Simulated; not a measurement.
# Al2Os: a trial structure relaxed, part 2 of 2

Aim: relax Al2Os from this start, structure listed in a database for this formula (I4/mmm, No. 139), and see where it ends.

DFT PBE, scalar-relativistic, plane waves, PAW. The steps go on from the part before.

**4. The relaxation**

input.yaml

```yaml
crystal:
  lattice:
    - [-1.5913371634, 1.5913371634, 4.1729572182]
    - [1.5913371634, -1.5913371634, 4.1729572182]
    - [1.5913371634, 1.5913371634, -4.1729572182]
  atoms:
    - { symbol: Al, position: [0.3383328103, 0.3383328103, 0.0] }
    - { symbol: Al, position: [0.6616671897, 0.6616671897, 0.0] }
    - { symbol: Os, position: [0.0, 0.0, 0.0] }
basis:
  ecutwfc: 420
kpoints:
  mp_grid: { grid: [16, 16, 16] }
hamiltonian:
  xc: pbe
scf:
  occupations: { method: gaussian, width: 0.02 }
output:
  forces: true
  stress: true
  eigenvalues: true
relax:
  adjacent_minimum: "off"
  f_tol: 0.01
  max_steps: 80
  cell: { stress_tol: 0.05 }
```

Command:

```
$ dft run input.yaml --threads 1 --pin off --max-ram 2560MiB --backend cpu --events-out ev --progress --plain --runs-dir out
```

The log of the run:

```text
Warning: RAYON_NUM_THREADS=1 ignored (pool sized by the plan → 1); use --threads N
basis.fft_grid_basis auto: the FFT boxes are laid along the combinations [[1, 0, 1], [0, 1, 1], [0, 0, 1]] of the cell's own vectors, 3.183, 3.183 and 4.741 Å long. The dense box has 24×24×32 points. Along the cell's own vectors, as sized, it would have 32×32×32, 1.78 times as many. Of the 16 symmetry operations that the crystal satisfies within crystal.symmetry.tolerance (time reversal apart; of a slab, those that keep its plane) the dense box along the cell's own vectors carries 16, and the one as laid loses 12 of those. basis.fft_grid_basis: typed keeps the cell's own vectors: state it where this run's energies or levels are differenced outside the engine with another run's, or held beside a run that keeps those vectors.
Engine: dft, aarch64-unknown-linux-gnu
Pseudopotentials: kind: paw
Pseudopotential: Al, paw, valence charge 3, recommended cutoff 420 eV (normal), Al.paw
Pseudopotential: Os, paw, valence charge 16, recommended cutoff 420 eV (normal), Os.paw
Functional definition: PBE
  parameter kappa = 0.804
  parameter beta = 0.06672455060314922
  exchange = pbe_x(kappa = kappa, mu = beta*pi^2/3)
  correlation = pbe_c(beta = beta)
Crystal: 3 atoms, lattice volume = 42.270 Å³
Basis set: ecut = 420 eV, 793 PW (Γ), FFT grids on a1+a3, a2+a3, a3, exchange–correlation on 48×48×64 points (8 copies of the dense FFT grid, shifted against one another)
Bands: 15, of which v1, the nominal top of the filled ones, is band 11 counted from 1 (10 counted from 0)
Symmetry: 16 space group operations
Space group: I4/mmm (ITA 139), of the structure as read, at distance tolerance 3.5e-5 Å
k-points: 349 of 4096
Non-local potential: Al, projectors of the file, l = 0: 2, l = 1: 2, l = 2: 1
Non-local potential: Os, projectors of the file, l = 0: 3, l = 1: 2, l = 2: 2, l = 3: 1
PAW form: soft (Blöchl's): semilocal exchange-correlation on the pseudo side does not see the compensation charge
PAW one-centre angular grid: Al, 110 points (default); XC on 64 Gauss nodes
PAW one-centre angular grid: Os, 590 points (default); XC on 64 Gauss nodes
Initial density: superposition of atomic densities (neutral atoms: chi_scale 0, normalization atom), corrected by the library's trained network
Initial wavefunctions: pseudopotential atomic-orbital guess
Functional: x = pbe(κ = 0.804, μ = 0.2195149727645171), c = pbe(β = 0.06672455060314922)
SCF iter   1: F=—  HF=-12461.176067 eV  |F-HF|=—  |Δ(HF+E_count)|=         —  Δρ=3.46e-3  dr2=5.84e-3  ethr=1.77e-3  ⟨swp⟩=5.8  Hψ=28819  notcnv=0
preconditioner: auto → none  [insulator: Δε(μ)=0.401 eV  Ē_g=7.554 eV  σ=0.020 eV  W_gap=1.00  n_scr=10 (ndim 8)  ℏωp=21.4 eV  f_vac=0.000  D(μ)=0.00/eV (n_scr^D=0)  ε∞_Penn≈9.0]
SCF iter   2: F=—  HF=-12461.175187 eV  |F-HF|=—  |Δ(HF+E_count)|=   8.79e-4  Δρ=1.39e-3  dr2=6.01e-4  ethr=2.66e-5  ⟨swp⟩=2.2  Hψ=9838  notcnv=0
SCF iter   3: F=—  HF=-12461.175220 eV  |F-HF|=—  |Δ(HF+E_count)|=   3.31e-5  Δρ=2.72e-4  dr2=1.59e-5  ethr=2.73e-6  ⟨swp⟩=2.3  Hψ=7690  notcnv=0
SCF iter   4: F=—  HF=-12461.175210 eV  |F-HF|=—  |Δ(HF+E_count)|=   1.05e-5  Δρ=5.29e-5  dr2=5.13e-7  ethr=7.21e-8  ⟨swp⟩=2.5  Hψ=8016  notcnv=0
iter 5 did not close the SCF: its close was put off for the readings that it lacked (scf_convergence_deferred on its scf_iter line)
SCF iter   5: F=-12461.175210 eV  HF=-12461.175210 eV  |F-HF|=2.77e-9  |Δ(HF+E_count)|=   4.05e-7  Δρ=7.83e-6  dr2=1.03e-8  ethr=2.33e-9  ⟨swp⟩=2.7  Hψ=8781  notcnv=0
SCF iter   6: F=-12461.175210 eV  HF=-12461.175210 eV  |F-HF|=7.28e-12  |Δ(HF+E_count)|=   5.49e-9  Δρ=1.57e-6  dr2=5.36e-10  ethr=4.67e-11  ⟨swp⟩=2.0  Hψ=16234  notcnv=0
SCF 1 converged in 6 iterations: F = -12461.175210 eV  dr2 = 5.36e-10
relax step   1: F+E_penalty+E_count = -12461.17521011 eV  Δ(F+E_penalty+E_count) = +0.000e0 eV  max|allowed force component| = 1.981e-3 eV/Å  Δτ_max = 0.0000 Å  P = -0.051 GPa  Ω = 42.270 Å³  (6 SCF iters, dr2 threshold 1.00e-7 eV, accepted)
Crystal: 3 atoms, lattice volume = 42.254 Å³
Initial density: handed on by an earlier stage of this run
Initial wavefunctions: those handed on with the density
iter 1 solved again at ethr=3.11e-8 eV; its pass at ethr=3.10e-3 eV (dr2=6.84e-6 eV) is discarded
SCF iter   1: F=—  HF=-12461.175243 eV  |F-HF|=—  |Δ(HF+E_count)|=         —  Δρ=1.06e-4  dr2=8.58e-6  ethr=3.11e-8  ⟨swp⟩=2.0  Hψ=31100  notcnv=0
preconditioner: auto → none  [insulator: Δε(μ)=0.353 eV  Ē_g=7.563 eV  σ=0.020 eV  W_gap=1.00  n_scr=10 (ndim 8)  ℏωp=21.4 eV  f_vac=0.000  D(μ)=0.00/eV (n_scr^D=0)  ε∞_Penn≈9.0]
SCF iter   2: F=—  HF=-12461.175225 eV  |F-HF|=—  |Δ(HF+E_count)|=   1.81e-5  Δρ=3.02e-5  dr2=3.50e-7  ethr=3.11e-8  ⟨swp⟩=2.1  Hψ=7079  notcnv=0
iter 3 did not close the SCF: its close was put off for the readings that it lacked (scf_convergence_deferred on its scf_iter line)
SCF iter   3: F=-12461.175225 eV  HF=-12461.175225 eV  |F-HF|=7.95e-9  |Δ(HF+E_count)|=   1.10e-7  Δρ=8.16e-6  dr2=1.83e-8  ethr=1.59e-9  ⟨swp⟩=2.4  Hψ=7315  notcnv=0
iter 4 did not close the SCF: its close was put off for the readings that it lacked (scf_convergence_deferred on its scf_iter line)
SCF iter   4: F=-12461.175225 eV  HF=-12461.175225 eV  |F-HF|=1.27e-11  |Δ(HF+E_count)|=   3.25e-9  Δρ=1.41e-6  dr2=3.70e-10  ethr=8.31e-11  ⟨swp⟩=2.6  Hψ=7692  notcnv=0
iter 5 did not close the SCF: its close was put off for the readings that it lacked (scf_convergence_deferred on its scf_iter line)
SCF iter   5: F=-12461.175225 eV  HF=-12461.175225 eV  |F-HF|=1.82e-12  |Δ(HF+E_count)|=  3.64e-11  Δρ=2.25e-7  dr2=1.27e-11  ethr=1.68e-12  ⟨swp⟩=2.4  Hψ=8477  notcnv=0
SCF iter   6: F=-12461.175225 eV  HF=-12461.175225 eV  |F-HF|=3.64e-12  |Δ(HF+E_count)|=  3.64e-12  Δρ=4.39e-8  dr2=2.94e-13  ethr=1.00e-12  ⟨swp⟩=1.0  Hψ=11866  notcnv=0
SCF 2 converged in 6 iterations: F = -12461.175225 eV  dr2 = 2.94e-13
relax step   2: F+E_penalty+E_count = -12461.17522487 eV  Δ(F+E_penalty+E_count) = -1.476e-5 eV  max|allowed force component| = 4.885e-3 eV/Å  Δτ_max = 0.0002 Å  P = +0.022 GPa  Ω = 42.254 Å³  energy of the carried Pulay correction = +6.922e-6 eV  (6 SCF iters, dr2 threshold 4.58e-8 eV, accepted)
Crystal: 3 atoms, lattice volume = 42.258 Å³
iter 1 solved again at ethr=2.97e-10 eV; its pass at ethr=3.10e-3 eV (dr2=6.54e-8 eV) is discarded
SCF iter   1: F=—  HF=-12461.175241 eV  |F-HF|=—  |Δ(HF+E_count)|=         —  Δρ=1.94e-5  dr2=1.19e-7  ethr=2.97e-10  ⟨swp⟩=2.0  Hψ=31104  notcnv=0
preconditioner: auto → none  [insulator: Δε(μ)=0.352 eV  Ē_g=7.563 eV  σ=0.020 eV  W_gap=1.00  n_scr=10 (ndim 8)  ℏωp=21.4 eV  f_vac=0.000  D(μ)=0.00/eV (n_scr^D=0)  ε∞_Penn≈9.0]
SCF iter   2: F=—  HF=-12461.175225 eV  |F-HF|=—  |Δ(HF+E_count)|=   1.59e-5  Δρ=6.87e-6  dr2=1.49e-8  ethr=2.97e-10  ⟨swp⟩=2.0  Hψ=7675  notcnv=0
iter 3 did not close the SCF: its close was put off for the readings that it lacked (scf_convergence_deferred on its scf_iter line)
SCF iter   3: F=-12461.175225 eV  HF=-12461.175225 eV  |F-HF|=1.56e-10  |Δ(HF+E_count)|=   4.49e-9  Δρ=9.74e-7  dr2=2.83e-10  ethr=6.79e-11  ⟨swp⟩=2.5  Hψ=7916  notcnv=0
iter 4 did not close the SCF: its close was put off for the readings that it lacked (scf_convergence_deferred on its scf_iter line)
SCF iter   4: F=-12461.175225 eV  HF=-12461.175225 eV  |F-HF|=3.64e-12  |Δ(HF+E_count)|=  4.18e-11  Δρ=2.92e-7  dr2=1.90e-11  ethr=1.28e-12  ⟨swp⟩=2.5  Hψ=8389  notcnv=0
iter 5 did not close the SCF: its close was put off for the readings that it lacked (scf_convergence_deferred on its scf_iter line)
SCF iter   5: F=-12461.175225 eV  HF=-12461.175225 eV  |F-HF|=5.46e-12  |Δ(HF+E_count)|=  5.46e-12  Δρ=3.47e-8  dr2=1.77e-13  ethr=1.00e-12  ⟨swp⟩=1.0  Hψ=5235  notcnv=0
iter 6 did not close the SCF: its close was put off for the readings that it lacked (scf_convergence_deferred on its scf_iter line)
SCF iter   6: F=-12461.175225 eV  HF=-12461.175225 eV  |F-HF|=3.64e-12  |Δ(HF+E_count)|=  7.28e-12  Δρ=4.95e-9  dr2=8.02e-15  ethr=1.00e-12  ⟨swp⟩=1.0  Hψ=5235  notcnv=0
SCF iter   7: F=-12461.175225 eV  HF=-12461.175225 eV  |F-HF|=1.82e-12  |Δ(HF+E_count)|=  5.46e-12  Δρ=8.81e-10  dr2=8.38e-16  ethr=1.00e-12  ⟨swp⟩=1.0  Hψ=11866  notcnv=0
SCF 3 converged in 7 iterations: F = -12461.175225 eV  dr2 = 8.38e-16
relax step   3: F+E_penalty+E_count = -12461.17522498 eV  Δ(F+E_penalty+E_count) = -1.053e-7 eV  max|allowed force component| = 1.028e-3 eV/Å  Δτ_max = 0.0001 Å  P = +0.002 GPa  Ω = 42.258 Å³  energy of the carried Pulay correction = +5.368e-6 eV  (7 SCF iters, dr2 threshold 8.34e-9 eV, accepted)
Initial wavefunctions: pseudopotential atomic-orbital guess (no wavefunctions were taken with the density)
iter 1 solved again at ethr=2.41e-8 eV; its pass at ethr=3.10e-3 eV (dr2=5.29e-6 eV) is discarded
SCF iter   1: F=—  HF=-12461.175234 eV  |F-HF|=—  |Δ(HF+E_count)|=         —  Δρ=4.52e-5  dr2=1.95e-8  ethr=2.41e-8  ⟨swp⟩=3.0  Hψ=42741  notcnv=0
SCF iter   2: F=—  HF=-12461.175218 eV  |F-HF|=—  |Δ(HF+E_count)|=   1.60e-5  Δρ=2.26e-5  dr2=5.53e-9  ethr=8.85e-11  ⟨swp⟩=2.0  Hψ=7639  notcnv=0
SCF iter   3: F=—  HF=-12461.175218 eV  |F-HF|=—  |Δ(HF+E_count)|=   3.55e-7  Δρ=4.72e-6  dr2=6.18e-10  ethr=2.51e-11  ⟨swp⟩=1.8  Hψ=6742  notcnv=0
SCF iter   4: F=—  HF=-12461.175218 eV  |F-HF|=—  |Δ(HF+E_count)|=   1.59e-8  Δρ=3.14e-7  dr2=7.12e-11  ethr=2.81e-12  ⟨swp⟩=1.0  Hψ=5306  notcnv=0
iter 5 did not close the SCF: its close was put off for the readings that it lacked (scf_convergence_deferred on its scf_iter line)
SCF iter   5: F=-12461.175218 eV  HF=-12461.175218 eV  |F-HF|=1.46e-11  |Δ(HF+E_count)|=    0.00e0  Δρ=1.35e-7  dr2=1.32e-11  ethr=1.00e-12  ⟨swp⟩=1.0  Hψ=5235  notcnv=0
iter 6 did not close the SCF: its close was put off for the readings that it lacked (scf_convergence_deferred on its scf_iter line)
SCF iter   6: F=-12461.175218 eV  HF=-12461.175218 eV  |F-HF|=1.82e-12  |Δ(HF+E_count)|=  3.64e-12  Δρ=6.03e-8  dr2=2.20e-12  ethr=1.00e-12  ⟨swp⟩=1.0  Hψ=5235  notcnv=0
iter 7 did not close the SCF: its close was put off for the readings that it lacked (scf_convergence_deferred on its scf_iter line)
SCF iter   7: F=-12461.175218 eV  HF=-12461.175218 eV  |F-HF|=7.28e-12  |Δ(HF+E_count)|=  3.64e-12  Δρ=3.81e-9  dr2=8.79e-15  ethr=1.00e-12  ⟨swp⟩=1.0  Hψ=5235  notcnv=0
iter 8 did not close the SCF: its close was put off for the readings that it lacked (scf_convergence_deferred on its scf_iter line)
SCF iter   8: F=-12461.175218 eV  HF=-12461.175218 eV  |F-HF|=1.82e-12  |Δ(HF+E_count)|=    0.00e0  Δρ=1.01e-9  dr2=6.72e-16  ethr=1.00e-12  ⟨swp⟩=1.0  Hψ=5235  notcnv=0
SCF iter   9: F=-12461.175218 eV  HF=-12461.175218 eV  |F-HF|=5.46e-12  |Δ(HF+E_count)|=  1.82e-12  Δρ=7.08e-10  dr2=3.93e-16  ethr=1.00e-12  ⟨swp⟩=2.0  Hψ=12740  notcnv=0
SCF 4 converged in 9 iterations: F = -12461.175218 eV  dr2 = 3.93e-16
relax step   4: F+E_penalty+E_count = -12461.17521830 eV  Δ(F+E_penalty+E_count) = +6.675e-6 eV  max|allowed force component| = 1.030e-3 eV/Å  Δτ_max = 0.0000 Å  P = +0.002 GPa  Ω = 42.258 Å³  stress off target by 2.77e-3 GPa  SCF on the basis re-selected at this cell (its energy is not comparable with the rows above)  (9 SCF iters)
basis re-selected at this cell: Δ(F+E_penalty+E_count) = +6.675e-6 eV, ΔP = -0.000 GPa vs the last step (what re-selecting the basis moved, of the pressure what is left beyond the Pulay correction that the steps carried, after the strain that the cell walked since its last selection, with what the two solves' SCF thresholds leave and, on support functions, any second-order correction that the steps lacked; it is no measure of the basis error at this ecutwfc). This SCF's stress stands 2.77e-3 GPa from its target on what of the cell is left free (relax.cell.stress_tol is 5.00e-2 GPa) and its largest allowed force component is 1.03e-3 eV/Å (relax.f_tol is 1.00e-2 eV/Å): within both
SCF converged after 9 iterations
Free energy (F): -12461.175218 eV
Harris-Foulkes:  -12461.175218 eV  (|F-HF|=5.46e-12)
Internal energy: -12461.175218 eV  (E = F + TS)
E sigma→0 (E₀):  -12461.175218 eV
Fermi energy:    14.704452 eV
--- Per-component energies (eV) ---
  E_band       = -178.479765
  E_kinetic    = 613.776012
  E_local      = -1613.922820  (includes V_loc(G=0)·N_el)
  E_nonlocal   = 18.066794
  E_hartree    = 683.212091
  E_xc         = -348.694256
  E_vxc        = -345.235270  (∫ρ·V_xc dr)
  E_paw        = -9947.107410  (= ΣΔE_a)
  E_vpaw       = -217.588585  (= ΣTr[D̂ρ^β])
  E_aug_tail   = -0.000075  (compensation charges beyond the density's cutoff)
  E_ewald      = -1866.505553
  E_smearing   = -0.000000  (= −TS)
  E_closure    = -0.000000  (closes the sum)
  Σ components = -12461.175218   (vs F -12461.175218, Δ=0.00e0)
--- Forces (eV/Å), atoms counted from 1 ---
  atom   1  Al    -0.00000000     0.00000000    -0.00102954
  atom   2  Al    -0.00000000     0.00000000     0.00102954
  atom   3  Os     0.00000000     0.00000000     0.00000000
  max |Σ_I F_I| component: 2.43e-17 eV/Å
--- Stress (GPa, compression-positive) ---
        0.000926      -0.000000       0.000000
       -0.000000       0.000926       0.000000
        0.000000      -0.000000       0.002770
  P = ⅓ Tr σ = 0.0015 GPa (0.015 kbar)
--- Band table (eV; the first three rows and the last of 349) ---
  k-point 0: bands = ["-71.2363", "-30.7204", "-30.7204", "-30.5763", "3.1938", "8.9300", "10.6220", "12.5547", "12.5547", "12.7150", "13.8339", "17.6168", "18.9894", "20.0968", "20.0968"]
  k-point 1: bands = ["-71.2360", "-30.7244", "-30.7242", "-30.5755", "3.3255", "9.0443", "10.6809", "11.9879", "12.3564", "13.3604", "13.6216", "17.5866", "18.7964", "19.7826", "20.0217"]
  k-point 2: bands = ["-71.2353", "-30.7357", "-30.7349", "-30.5733", "3.7148", "9.3727", "10.8593", "11.4758", "11.8526", "13.0292", "14.0559", "17.5096", "18.4678", "19.1085", "19.2885"]
  k-point 348: bands = ["-71.2362", "-30.7205", "-30.7205", "-30.5784", "5.3491", "5.6047", "10.4225", "11.9071", "13.1779", "13.1779", "13.8760", "17.1846", "17.1846", "21.0233", "21.2899"]
--- Relaxed structure (3 steps of the walk, 3 accepted, 1 SCFs on fresh bases) ---
  F+E_penalty+E_count = -12461.17521830 eV   max|allowed force component| = 1.030e-3 eV/Å   (the final SCF, on the basis selected at the relaxed cell)
  cell:  # Å, volume = 42.2577 Å³
    - [-1.5915082159507776, 1.5915082159507776, 4.170883320843891]
    - [1.5915082159507776, -1.5915082159507776, 4.170883320843891]
    - [1.5915082159507776, 1.5915082159507776, -4.170883320843891]
  atoms:
    - { symbol: Al, position: [0.33829154702439235, 0.33829154702439235, -5.652620766626926e-37] }
    - { symbol: Al, position: [0.6617084529756077, 0.6617084529756077, -1.4459589607850424e-36] }
    - { symbol: Os, position: [-7.879289629597719e-38, 2.1077099759173893e-36, 2.028917079621412e-36] }
```

Run time: 48 s. Hardware: 1 thread of Arm Neoverse V1, shared host; peak memory 0.48 GiB.

The steps of the relaxation:

| step | E - E(step 1) (eV/cell) | largest force component (eV/Å) | pressure (GPa) | volume (Å³) |
| --- | --- | --- | --- | --- |
| 1 | 0.0000 | 0.0020 | -0.05 | 42.27 |
| 2 | 0.0000 | 0.0049 | 0.02 | 42.25 |
| 3 | 0.0000 | 0.0010 | 0.00 | 42.26 |
| 4 | 0.0000 | 0.0010 | 0.00 | 42.26 |

Step 1 is the start. Step 4 repeats the geometry before it on a plane-wave basis chosen anew for that cell, so its energy need not be comparable with the rows above.

Lengths and angles in the start's conventional setting:

|  | before | after | change |
| --- | --- | --- | --- |
| a (Å) | 3.183 | 3.183 | 0.0 % |
| b (Å) | 3.183 | 3.183 | 0.0 % |
| c (Å) | 8.346 | 8.342 | 0.0 % |
| volume (Å³/atom) | 14.09 | 14.09 | 0.0 % |
| shortest distance (Å) | 2.624 | 2.624 | 0.0 % |
| space group (0.01 Å) | I4/mmm | I4/mmm | same |

Forces and stress were held to the start's 16 operations: a distortion of lower symmetry was not tested.

**5. Changing settings: occupations.method tetrahedron_uncorrected, width left out**

input.yaml

```yaml
crystal:
  lattice:
    - [-1.591508216, 1.591508216, 4.1708833208]
    - [1.591508216, -1.591508216, 4.1708833208]
    - [1.591508216, 1.591508216, -4.1708833208]
  atoms:
    - { symbol: Al, position: [0.338291547, 0.338291547, 0.0] }
    - { symbol: Al, position: [0.661708453, 0.661708453, 0.0] }
    - { symbol: Os, position: [0.0, 0.0, 0.0] }
basis:
  ecutwfc: 420
kpoints:
  mp_grid: { grid: [16, 16, 16] }
hamiltonian:
  xc: pbe
scf:
  occupations: { method: tetrahedron_uncorrected }
output:
  forces: true
  eigenvalues: true
  stress: true
```

Command:

```
$ dft run input.yaml --threads 1 --pin off --max-ram 2560MiB --backend cpu --events-out ev --progress --plain --runs-dir out
```

The log of the run, cut to the lines that bear on the results:

```text
Warning: RAYON_NUM_THREADS=1 ignored (pool sized by the plan → 1); use --threads N
[...]
[... 4 set-up lines as earlier in the session ...]
[...]
Crystal: 3 atoms, lattice volume = 42.258 Å³
Basis set: ecut = 420 eV, 793 PW (Γ), FFT grids on a1+a3, a2+a3, a3, exchange–correlation on 48×48×64 points (8 copies of the dense FFT grid, shifted against one another)
Bands: 15, of which v1, the nominal top of the filled ones, is band 11 counted from 1 (10 counted from 0)
[... 2 set-up lines as earlier in the session ...]
k-points: 349 of 4096
[...]
SCF iter   1: F=—  HF=-12461.176098 eV  |F-HF|=—  |Δ(HF+E_count)|=         —  Δρ=3.48e-3  dr2=5.93e-3  ethr=1.77e-3  ⟨swp⟩=5.8  Hψ=28977  notcnv=0
[...]
SCF iter   6: F=-12461.175218 eV  HF=-12461.175218 eV  |F-HF|=5.94e-9  |Δ(HF+E_count)|=   6.36e-7  Δρ=7.82e-6  dr2=1.09e-8  ethr=4.55e-10  ⟨swp⟩=4.0  Hψ=16683  notcnv=0
[...]
SCF converged after 6 iterations
Free energy (F): -12461.175218 eV
[...]
E sigma→0 (E₀):  -12461.175218 eV
Fermi energy:    14.528475 eV
[...]
--- Forces (eV/Å), atoms counted from 1 ---
  atom   1  Al     0.00000000    -0.00000000    -0.00105485
  atom   2  Al     0.00000000    -0.00000000     0.00105485
  atom   3  Os     0.00000000     0.00000000    -0.00000000
[...]
--- Stress (GPa, compression-positive) ---
        0.001067       0.000000       0.000000
        0.000000       0.001067      -0.000000
        0.000000       0.000000       0.002638
  P = ⅓ Tr σ = 0.0016 GPa (0.016 kbar)
--- Band table (eV; the first three rows and the last of 349) ---
  k-point 0: bands = ["-71.2362", "-30.7203", "-30.7203", "-30.5762", "3.1938", "8.9300", "10.6220", "12.5547", "12.5547", "12.7150", "13.8340", "17.6168", "18.9894", "20.0968", "20.0968"]
[...]
```

Run time: 11 s. Hardware: 1 thread of Arm Neoverse V1, shared host; peak memory 0.45 GiB.

```tsv
run	ending	energy change	pressure (GPa)	gap (eV)	force (eV/Å)	cycles	time
step 4	converged	0	0.0	0.35	0.00	-	48 s
variant	converged	0.0 meV/atom (σ→0)	0.0	0.35	0.00	6	11 s
```

The changed input (smearing) leaves the energy the same to the digits printed.

**6. Results**

This closing draws on all 2 parts. Changes of volume or cell count from the first structure of part 1.

Formation energies count from the elements, computed with the same settings in runs not shown here.

```
                          quantity                                                                      value
               cell (conventional)  a = 3.183 Å, b = 3.183 Å, c = 8.342 Å, α = 90.00°, β = 90.00°, γ = 90.00°
                       space group                                                           I4/mmm (No. 139)
                            volume                                                              14.09 Å³/atom
                   gap on the mesh                                                                    0.35 eV
formation energy from the elements                                                             -0.540 eV/atom
```

The space group stayed I4/mmm, and from the first guess the volume went from 13.78 to 14.09 Å³/atom. With -0.54 eV/atom it lies under the elements, which doesn't yet make it stable against other compounds of them. Spin-orbit coupling is left out, which matters for the bands of Os.

The gaps are Kohn-Sham values of a semilocal functional, not quasiparticle or optical gaps. Such gaps usually fall short of the measured ones.
